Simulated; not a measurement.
# Ba2N: varying the input, part 2 of 2

Aim: change settings of a sound input for Ba2N at random, sound and unsound, see how each run ends, and step back from each failure until it runs.

DFT PBE, scalar-relativistic, plane waves, PAW for the reference; the trials change it, as their inputs show. The steps go on from the part before.

These settings were drawn at random to show what each does; none of the numbers is a converged property of the crystal.

The input of step 2, to which the differences refer:

```yaml
crystal:
  lattice:
    - [1.9953990947, 1.1520442045, 7.35967]
    - [-1.9953990947, 1.1520442045, 7.35967]
    - [0.0, -2.3040884089, 7.35967]
  atoms:
    - { symbol: Ba, position: [0.2669, 0.2669, 0.2669] }
    - { symbol: Ba, position: [0.7331, 0.7331, 0.7331] }
    - { symbol: "N", position: [0.0, 0.0, 0.0] }
basis:
  ecutwfc: 420
kpoints:
  mp_grid: { grid: [6, 6, 6] }
hamiltonian:
  xc: pbe
scf:
  occupations: { method: gaussian, width: 0.1 }
output:
  forces: true
  stress: true
  eigenvalues: true
```

## (6) Trial 3

input.yaml: that of step 2 with these lines changed.

```diff
@@ -10,5 +10,6 @@
 basis:
-  ecutwfc: 420
+  ecutwfc: 180
+  ecutrho_ratio: 4
 kpoints:
-  mp_grid: { grid: [6, 6, 6] }
+  mp_grid: { kspacing: 0.93 }
 hamiltonian:
@@ -16,3 +17,7 @@
 scf:
-  occupations: { method: gaussian, width: 0.1 }
+  occupations: { method: gaussian, width: "0.02 Ry" }
+  mixing: { algorithm: msr1, beta: 0.42, ndim: 1 }
+  initial_density: { chi_scale: 0, normalization: atom }
+  convergence: { dr2_threshold: "1e-13 eV" }
+  max_iter: 94
 output:
```

Command:

```bash
> dft run input.yaml --threads 1 --pin off --max-ram 1331MiB --backend cpu --events-out ev --progress --plain --runs-dir out
```

Standard output:

```text
Warning: basis.ecutwfc = 180 eV is below the records' recommended 420 eV, and the density's cutoff is lower with it unless basis.ecutrho_ratio is high enough to keep the records' density cutoff: compare with a run at a higher cutoff
Warning: basis.ecutrho_ratio = 4 (ecutrho = 720 eV) is below the records' recommended 1680 eV
Warning: RAYON_NUM_THREADS=1 ignored (pool sized by the plan → 1); use --threads N
basis.fft_grid_basis auto: the FFT boxes are laid along the combinations [[1, 0, -1], [0, 1, -1], [0, 0, 1]] of the cell's own vectors, 3.991, 3.991 and 7.712 Å long. The dense box has 18×18×36 points. Along the cell's own vectors, as sized, it would have 36×36×36, 4.00 times as many. Of the 12 symmetry operations that the crystal satisfies within crystal.symmetry.tolerance (time reversal apart; of a slab, those that keep its plane) the dense box along the cell's own vectors carries 12, and the one as laid loses 8 of those. basis.fft_grid_basis: typed keeps the cell's own vectors: state it where this run's energies or levels are differenced outside the engine with another run's, or held beside a run that keeps those vectors.
Engine: dft, x86_64-unknown-linux-gnu
Pseudopotentials: kind: paw
Pseudopotential: Ba, paw, valence charge 10, recommended cutoff 420 eV (normal), Ba.paw
Pseudopotential: N, paw, valence charge 5, recommended cutoff 420 eV (normal), N.paw
Functional definition: PBE
  parameter kappa = 0.804
  parameter beta = 0.06672455060314922
  exchange = pbe_x(kappa = kappa, mu = beta*pi^2/3)
  correlation = pbe_c(beta = beta)
Crystal: 3 atoms, lattice volume = 101.510 Å³
Basis set: ecut = 180 eV, 587 PW (Γ), FFT grids on a1−a3, a2−a3, a3, exchange–correlation on 36×36×72 points (8 copies of the dense FFT grid, shifted against one another)
Bands: 17, of which v1, the nominal top of the filled ones, is band 13 counted from 1 (12 counted from 0)
Symmetry: 12 space group operations
Space group: R-3m (ITA 166), of the structure as read, at distance tolerance 4.7e-5 Å
k-points: 4 of 8
Non-local potential: Ba, projectors of the file, l = 0: 3, l = 1: 2, l = 2: 2, l = 3: 2
Non-local potential: N, projectors of the file, l = 0: 2, l = 1: 2, l = 2: 1
PAW form: soft (Blöchl's): semilocal exchange-correlation on the pseudo side does not see the compensation charge
PAW one-centre angular grid: Ba, 194 points (default); XC on 64 Gauss nodes
PAW one-centre angular grid: N, 110 points (default); XC on 64 Gauss nodes
Initial density: superposition of atomic densities (neutral atoms: chi_scale 0, normalization atom)
Initial wavefunctions: pseudopotential atomic-orbital guess
Functional: x = pbe(κ = 0.804, μ = 0.2195149727645171), c = pbe(β = 0.06672455060314922)
SCF iter   1: F=—  HF=-12282.159736 eV  |F-HF|=—  |Δ(HF+E_count)|=         —  Δρ=7.11e-2  dr2=1.73e1  ethr=3.10e-3  ⟨swp⟩=6.2  Hψ=347  notcnv=0
preconditioner: auto → Kerker (q_TF=auto, 2.160 Å⁻¹)  [metal: Δε(μ)=0.167 eV  Ē_g=11.661 eV  σ=0.272 eV  W_gap=0.34  n_scr=22 (ndim 1)  ℏωp=16.1 eV  f_vac=0.000  D(μ)=2.87/eV (n_scr^D=22)]
SCF iter   2: F=—  HF=-12279.785004 eV  |F-HF|=—  |Δ(HF+E_count)|=    2.37e0  Δρ=3.96e-2  dr2=6.82e0  ethr=3.10e-3  ⟨swp⟩=2.0  Hψ=147  notcnv=0
SCF iter   3: F=—  HF=-12279.055427 eV  |F-HF|=—  |Δ(HF+E_count)|=   7.30e-1  Δρ=2.84e-2  dr2=3.81e0  ethr=3.10e-3  ⟨swp⟩=1.2  Hψ=94  notcnv=0
SCF iter   4: F=—  HF=-12278.688695 eV  |F-HF|=—  |Δ(HF+E_count)|=   3.67e-1  Δρ=2.05e-2  dr2=2.16e0  ethr=3.10e-3  ⟨swp⟩=1.2  Hψ=69  notcnv=0
SCF iter   5: F=—  HF=-12278.492028 eV  |F-HF|=—  |Δ(HF+E_count)|=   1.97e-1  Δρ=1.49e-2  dr2=1.27e0  ethr=3.10e-3  ⟨swp⟩=1.0  Hψ=84  notcnv=0
SCF iter   6: F=—  HF=-12278.381446 eV  |F-HF|=—  |Δ(HF+E_count)|=   1.11e-1  Δρ=1.12e-2  dr2=7.93e-1  ethr=3.10e-3  ⟨swp⟩=1.0  Hψ=76  notcnv=0
SCF iter   7: F=—  HF=-12278.315477 eV  |F-HF|=—  |Δ(HF+E_count)|=   6.60e-2  Δρ=8.60e-3  dr2=5.14e-1  ethr=3.10e-3  ⟨swp⟩=1.0  Hψ=76  notcnv=0
SCF iter   8: F=—  HF=-12278.274520 eV  |F-HF|=—  |Δ(HF+E_count)|=   4.10e-2  Δρ=6.75e-3  dr2=3.41e-1  ethr=2.06e-3  ⟨swp⟩=1.0  Hψ=68  notcnv=0
SCF iter   9: F=—  HF=-12278.248475 eV  |F-HF|=—  |Δ(HF+E_count)|=   2.60e-2  Δρ=5.38e-3  dr2=2.28e-1  ethr=1.37e-3  ⟨swp⟩=1.0  Hψ=76  notcnv=0
SCF iter  10: F=—  HF=-12278.231777 eV  |F-HF|=—  |Δ(HF+E_count)|=   1.67e-2  Δρ=4.32e-3  dr2=1.51e-1  ethr=9.11e-4  ⟨swp⟩=1.0  Hψ=84  notcnv=0
[... 62 lines left out ...]
SCF iter  73: F=—  HF=-12278.201352 eV  |F-HF|=—  |Δ(HF+E_count)|=    0.00e0  Δρ=1.84e-8  dr2=2.86e-12  ethr=1.68e-14 (applied; sched 1.00e-12)  ⟨swp⟩=1.0  Hψ=68  notcnv=0
SCF iter  74: F=—  HF=-12278.201352 eV  |F-HF|=—  |Δ(HF+E_count)|=  3.64e-12  Δρ=1.52e-8  dr2=1.95e-12  ethr=1.14e-14 (applied; sched 1.00e-12)  ⟨swp⟩=1.0  Hψ=68  notcnv=0
SCF iter  75: F=—  HF=-12278.201352 eV  |F-HF|=—  |Δ(HF+E_count)|=  1.82e-12  Δρ=1.25e-8  dr2=1.33e-12  ethr=7.79e-15 (applied; sched 1.00e-12)  ⟨swp⟩=1.0  Hψ=68  notcnv=0
SCF iter  76: F=—  HF=-12278.201352 eV  |F-HF|=—  |Δ(HF+E_count)|=  3.64e-12  Δρ=1.03e-8  dr2=9.05e-13  ethr=5.31e-15 (applied; sched 1.00e-12)  ⟨swp⟩=1.0  Hψ=68  notcnv=0
SCF iter  77: F=—  HF=-12278.201352 eV  |F-HF|=—  |Δ(HF+E_count)|=  7.28e-12  Δρ=8.54e-9  dr2=6.17e-13  ethr=3.62e-15 (applied; sched 1.00e-12)  ⟨swp⟩=1.0  Hψ=68  notcnv=0
SCF iter  78: F=—  HF=-12278.201352 eV  |F-HF|=—  |Δ(HF+E_count)|=  7.28e-12  Δρ=7.05e-9  dr2=4.21e-13  ethr=2.47e-15 (applied; sched 1.00e-12)  ⟨swp⟩=1.0  Hψ=68  notcnv=0
SCF iter  79: F=—  HF=-12278.201352 eV  |F-HF|=—  |Δ(HF+E_count)|=  7.28e-12  Δρ=5.82e-9  dr2=2.87e-13  ethr=1.68e-15 (applied; sched 1.00e-12)  ⟨swp⟩=1.0  Hψ=68  notcnv=0
SCF iter  80: F=—  HF=-12278.201352 eV  |F-HF|=—  |Δ(HF+E_count)|=  9.09e-12  Δρ=4.80e-9  dr2=1.96e-13  ethr=1.15e-15 (applied; sched 1.00e-12)  ⟨swp⟩=1.0  Hψ=68  notcnv=0
SCF iter  81: F=—  HF=-12278.201352 eV  |F-HF|=—  |Δ(HF+E_count)|=  3.64e-12  Δρ=3.97e-9  dr2=1.33e-13  ethr=7.82e-16 (applied; sched 1.00e-12)  ⟨swp⟩=1.0  Hψ=68  notcnv=0
SCF iter  82: F=-12278.201352 eV  HF=-12278.201352 eV  |F-HF|=7.28e-12  |Δ(HF+E_count)|=  7.28e-12  Δρ=3.27e-9  dr2=9.03e-14  ethr=1.00e-12  ⟨swp⟩=2.2  Hψ=136  notcnv=0
SCF 1 converged in 82 iterations: F = -12278.201352 eV  dr2 = 9.03e-14
SCF converged after 82 iterations
Free energy (F): -12278.201352 eV
Harris-Foulkes:  -12278.201352 eV  (|F-HF|=7.28e-12)
Internal energy: -12278.122945 eV  (E = F + TS)
E sigma→0 (E₀):  -12278.162148 eV
Entropy (-TS):   -0.078407 eV (-26.136 meV/atom)
Fermi energy:    8.176203 eV
--- Per-component energies (eV) ---
  E_band       = -102.484769
  E_kinetic    = 467.962059
  E_local      = -1174.485546  (includes V_loc(G=0)·N_el)
  E_nonlocal   = 154.000419
  E_hartree    = 444.285363
  E_xc         = -399.129114
  E_vxc        = -351.652678  (∫ρ·V_xc dr)
  E_paw        = -10575.800182  (= ΣΔE_a)
  E_vpaw       = -86.885440  (= ΣTr[D̂ρ^β])
  E_aug_tail   = 0.005699  (compensation charges beyond the density's cutoff)
  E_ewald      = -1194.961643
  E_smearing   = -0.078407  (= −TS)
  E_closure    = -0.000000  (closes the sum)
  Σ components = -12278.201352   (vs F -12278.201352, Δ=0.00e0)
--- Forces (eV/Å), atoms counted from 1 ---
  atom   1  Ba     0.00000000    -0.00000000    -0.17040806
  atom   2  Ba    -0.00000000     0.00000000     0.17040806
  atom   3  N      0.00000000     0.00000000     0.00000000
  max |Σ_I F_I| component: 1.16e-18 eV/Å
--- Stress (GPa, compression-positive) ---
       -2.614332       0.000000       0.000000
        0.000000      -2.614332       0.000000
        0.000000       0.000000       1.466677
  P = ⅓ Tr σ = -1.2540 GPa (-12.540 kbar)
--- Band table (eV) ---
  k-point 0: bands = ["-19.6770", "-19.4986", "-6.8587", "-4.6147", "-4.6147", "-4.5516", "-4.4840", "-4.4840", "-3.7580", "5.3546", "6.1570", "6.1570", "6.6515", "10.0536", "10.4413", "10.7714", "10.7714"]
  k-point 1: bands = ["-19.4097", "-19.3587", "-7.0834", "-5.6634", "-4.9718", "-4.9651", "-4.6983", "-4.6216", "-3.7102", "5.9886", "6.6928", "6.8187", "8.4465", "8.9428", "9.5765", "10.7244", "11.0735"]
  k-point 2: bands = ["-19.4321", "-19.3693", "-7.0940", "-5.6947", "-4.9736", "-4.9498", "-4.6384", "-4.6104", "-3.7353", "5.8783", "6.5728", "6.7113", "8.1347", "8.7663", "9.6404", "11.1356", "12.4886"]
  k-point 3: bands = ["-19.6289", "-19.4280", "-6.8154", "-4.6776", "-4.6066", "-4.6066", "-4.4899", "-4.4899", "-3.6713", "5.3932", "6.2180", "6.2180", "7.4725", "8.7832", "10.7964", "10.8641", "10.8641"]
```

Run time: 3.3 s. Hardware: 1 thread of an x86-64 CPU, shared host; peak memory 0.26 GiB.

The run converges in 82 SCF iterations on 4 irreducible k-points: energy 2.08 eV per atom above the reference, pressure -1.25 GPa, largest force 0.170 eV/Å, no gap on the mesh. It warns that the cutoff lies under the recommended one.

## (7) Trial 4

input.yaml: that of step 2 with these lines changed.

```diff
@@ -10,3 +10,3 @@
 basis:
-  ecutwfc: 420
+  ecutwfc: "43 Ry"
 kpoints:
```

Command:

```bash
> dft run input.yaml --threads 1 --pin off --max-ram 1331MiB --backend cpu --events-out ev --progress --plain --runs-dir out
```

Standard output:

```text
[... 34 lines left out ...]
SCF 1 converged in 8 iterations: F = -12284.407747 eV  dr2 = 1.47e-8
SCF converged after 8 iterations
Free energy (F): -12284.407747 eV
Harris-Foulkes:  -12284.407747 eV  (|F-HF|=8.12e-9)
Internal energy: -12284.398737 eV  (E = F + TS)
E sigma→0 (E₀):  -12284.403242 eV
Entropy (-TS):   -0.009009 eV (-3.003 meV/atom)
Fermi energy:    8.146331 eV
--- Per-component energies (eV) ---
  E_band       = -103.218913
  E_kinetic    = 466.859256
  E_local      = -1190.800837  (includes V_loc(G=0)·N_el)
  E_nonlocal   = 160.675505
  E_hartree    = 449.485732
  E_xc         = -397.179377
  E_vxc        = -348.989106  (∫ρ·V_xc dr)
  E_paw        = -10578.477383  (= ΣΔE_a)
  E_vpaw       = -89.936137  (= ΣTr[D̂ρ^β])
  E_aug_tail   = 0.000011  (compensation charges beyond the density's cutoff)
  E_ewald      = -1194.961643
  E_smearing   = -0.009009  (= −TS)
  E_closure    = 0.000000  (closes the sum)
  Σ components = -12284.407747   (vs F -12284.407747, Δ=0.00e0)
--- Forces (eV/Å), atoms counted from 1 ---
  atom   1  Ba     0.00000000    -0.00000000    -0.18329684
  atom   2  Ba     0.00000000     0.00000000     0.18329684
  atom   3  N      0.00000000     0.00000000    -0.00000000
  max |Σ_I F_I| component: 2.31e-18 eV/Å
--- Stress (GPa, compression-positive) ---
        1.051099       0.000000       0.000000
        0.000000       1.051099       0.000000
        0.000000       0.000000       1.806762
  P = ⅓ Tr σ = 1.3030 GPa (13.030 kbar)
--- Band table (eV; the first three rows and the last of 32) ---
  k-point 0: bands = ["-19.9657", "-19.7730", "-6.5059", "-4.7466", "-4.7466", "-4.6486", "-4.6178", "-4.6178", "-2.9642", "5.3320", "6.0921", "6.0921", "6.6989", "9.9748", "10.1789", "10.6146", "10.6146"]
  k-point 1: bands = ["-19.9239", "-19.7545", "-6.4719", "-5.1242", "-4.9022", "-4.8519", "-4.6409", "-4.6285", "-2.8327", "5.6646", "5.9184", "6.2209", "7.4491", "9.3728", "10.1771", "10.4776", "10.9786"]
  k-point 2: bands = ["-19.8319", "-19.7238", "-6.5711", "-5.6127", "-5.1482", "-5.0248", "-4.7155", "-4.7022", "-2.8569", "5.8052", "6.4081", "6.5450", "8.0171", "8.7373", "9.9670", "10.6387", "11.0818"]
  k-point 31: bands = ["-19.9607", "-19.7784", "-6.4477", "-4.7761", "-4.7418", "-4.7418", "-4.6229", "-4.6229", "-2.9004", "5.2373", "6.0986", "6.0986", "7.4879", "8.6940", "10.3584", "10.6953", "10.6953"]
```

Run time: 10 s. Hardware: 1 thread of an x86-64 CPU, shared host; peak memory 0.43 GiB.

The run converges in 8 SCF iterations on 32 irreducible k-points: energy 1.62 meV per atom below the reference, pressure 1.30 GPa, largest force 0.183 eV/Å, no gap on the mesh.

## (8) Trial 5

input.yaml: that of step 2 with these lines changed.

```diff
@@ -14,5 +14,6 @@
 hamiltonian:
-  xc: pbe
+  xc: pw92
 scf:
-  occupations: { method: gaussian, width: 0.1 }
+  occupations: { method: methfessel_paxton, width: 0.0044 }
+  n_extra_bands: 2
 output:
```

Command:

```bash
> dft run input.yaml --threads 1 --pin off --max-ram 1331MiB --backend cpu --events-out ev --progress --plain --runs-dir out
```

Standard output:

```text
[... 34 lines left out ...]
SCF 1 converged in 7 iterations: F = -11934.695974 eV  dr2 = 1.62e-8
SCF converged after 7 iterations
Stability not checked: this state was not tested for a lower state beside it, because cold or Methfessel-Paxton smearing, or corrected tetrahedra, fill the levels in a way that the test cannot read (fill_not_monotonic; see scf.lower_state_search)
Free energy (F): -11934.695974 eV
Harris-Foulkes:  -11934.695974 eV  (|F-HF|=7.10e-9)
Internal energy: -11934.695948 eV  (E = F + TS)
E sigma→0 (E₀):  -11934.695967 eV
Entropy (-TS):   -0.000025 eV (-0.008 meV/atom)
Fermi energy:    7.812097 eV
--- Per-component energies (eV) ---
  E_band       = -109.456051
  E_kinetic    = 465.795080
  E_local      = -1197.087244  (includes V_loc(G=0)·N_el)
  E_nonlocal   = 167.969406
  E_hartree    = 449.122924
  E_xc         = -393.309120
  E_vxc        = -347.856250  (∫ρ·V_xc dr)
  E_paw        = -10232.870507  (= ΣΔE_a)
  E_vpaw       = -96.519739  (= ΣTr[D̂ρ^β])
  E_aug_tail   = 0.000080  (compensation charges beyond the density's cutoff)
  E_ewald      = -1194.961643
  E_core_change = 0.645075  (= ΣΔE_core)
  E_smearing   = -0.000025  (= −TS)
  E_closure    = 0.000000  (closes the sum)
  Σ components = -11934.695974   (vs F -11934.695974, Δ=0.00e0)
--- Forces (eV/Å), atoms counted from 1 ---
  atom   1  Ba     0.00000000     0.00000000     0.21076223
  atom   2  Ba     0.00000000    -0.00000000    -0.21076223
  atom   3  N      0.00000000    -0.00000000     0.00000000
  max |Σ_I F_I| component: 5.55e-17 eV/Å
--- Stress (GPa, compression-positive) ---
       -2.263445       0.000000       0.000000
        0.000000      -2.263445       0.000000
        0.000000       0.000000      -1.084529
  P = ⅓ Tr σ = -1.8705 GPa (-18.705 kbar)
--- Band table (eV; the first three rows and the last of 32) ---
  k-point 0: bands = ["-20.2560", "-20.0626", "-6.7131", "-4.9629", "-4.9629", "-4.8734", "-4.8313", "-4.8313", "-3.0608", "4.9607", "5.7810", "5.7810", "6.3862", "9.6001", "9.7923"]
  k-point 1: bands = ["-20.2141", "-20.0439", "-6.6750", "-5.3515", "-5.1241", "-5.0710", "-4.8550", "-4.8512", "-2.9261", "5.3139", "5.5836", "5.9126", "7.1671", "8.9890", "9.8100"]
  k-point 2: bands = ["-20.1216", "-20.0129", "-6.7716", "-5.8538", "-5.3802", "-5.2483", "-4.9318", "-4.9268", "-2.9481", "5.4570", "6.1036", "6.2330", "7.7247", "8.3680", "9.6214"]
  k-point 31: bands = ["-20.2510", "-20.0680", "-6.6522", "-5.0036", "-4.9580", "-4.9580", "-4.8365", "-4.8365", "-2.9964", "4.8671", "5.7875", "5.7875", "7.2365", "8.2458", "9.9774"]
```

It took 6.4 s on 1 thread of an x86-64 CPU, shared host; peak memory 0.36 GiB.

The run converges in 7 SCF iterations on 32 irreducible k-points: pressure -1.87 GPa, largest force 0.211 eV/Å, no gap on the mesh.

## (9) Results

The summary covers parts 1 to 2.

```
trial                                                                                                                         keys drawn  first outcome        set back  last run, energy against the reference (per atom)  its CPU time
    1                                                 the wavefunction cutoff, the SCF limits, the k-points, the symmetry keys, the task      converged            none                                           30.2 meV          14 s
    2  the wavefunction cutoff, the k-points, the search for lower states, the spin settings, the functional, the grid and accuracy keys        refused  the functional                                           11.5 meV         6.3 s
    3                             the wavefunction cutoff, the SCF limits, the k-points, the mixing, the occupations, the density cutoff      converged            none                                            2.08 eV         3.2 s
    4                                                                                                            the wavefunction cutoff      converged            none                                          -1.62 meV          10 s
    5                                                                                    the band count, the occupations, the functional      converged            none                                                n/a         6.4 s
```

Of the 5 drawn inputs in this table 4 converged at once. Energies (at zero smearing) are compared only where functional, U, dispersion, potentials, charge, fields and number of atoms are the reference's. Settings here are deliberately varied, not converged.
